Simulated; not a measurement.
# MnHg: further runs on the relaxed cell, part 2 of 3

Aim: for MnHg, relax it again with other functionals.

DFT PBE, scalar-relativistic, plane waves, PAW. Earlier steps stand in the parts before. Steps at another level of theory say so in their titles or inputs.

### 3 A run with other settings

Input file input.yaml:

```yaml
crystal:
  lattice:
    - [3.1731198222, 0.0, 0.0]
    - [0.0, 3.1731198222, 0.0]
    - [0.0, 0.0, 3.1786817707]
  atoms:
    - { symbol: Mn, position: [0.5, 0.5, 0.5], spin: 4.3 }
    - { symbol: Hg, position: [0.0, 0.0, 0.0] }
basis:
  ecutwfc: 420
kpoints:
  mp_grid: { grid: [0, 12, 12] }
hamiltonian:
  xc: lda
scf:
  occupations: { method: gaussian, width: 0.1 }
  max_iter: 100
output:
  forces: true
  eigenvalues: true
  stress: true
magnetization:
  spin_polarized: true
```

On the command line:

```sh
dft run input.yaml --threads 1 --pin off --max-ram 2560MiB --backend cpu --events-out ev --progress --plain --runs-dir out
```

The log of the run:

```text
Error: invalid value for `kpoints.mp_grid.grid`: each dimension must be in 1..=255
```

It took 0.17 s on 1 thread of Intel Xeon Platinum 8488C (Sapphire Rapids), shared host; peak memory 0.1 GiB.

### 4 Diagnosis

The program refused the input before any cycle. The line that matters: «invalid value for `kpoints.mp_grid.grid`: each dimension must be in 1..=255»

Look at the input: kpoints.mp_grid.grid is [0, 12, 12]. No mesh follows from the k-point block as it stands.

Remedy: set kpoints.mp_grid.grid to [12, 12, 12].

(Part 2 of 3 ends here.)
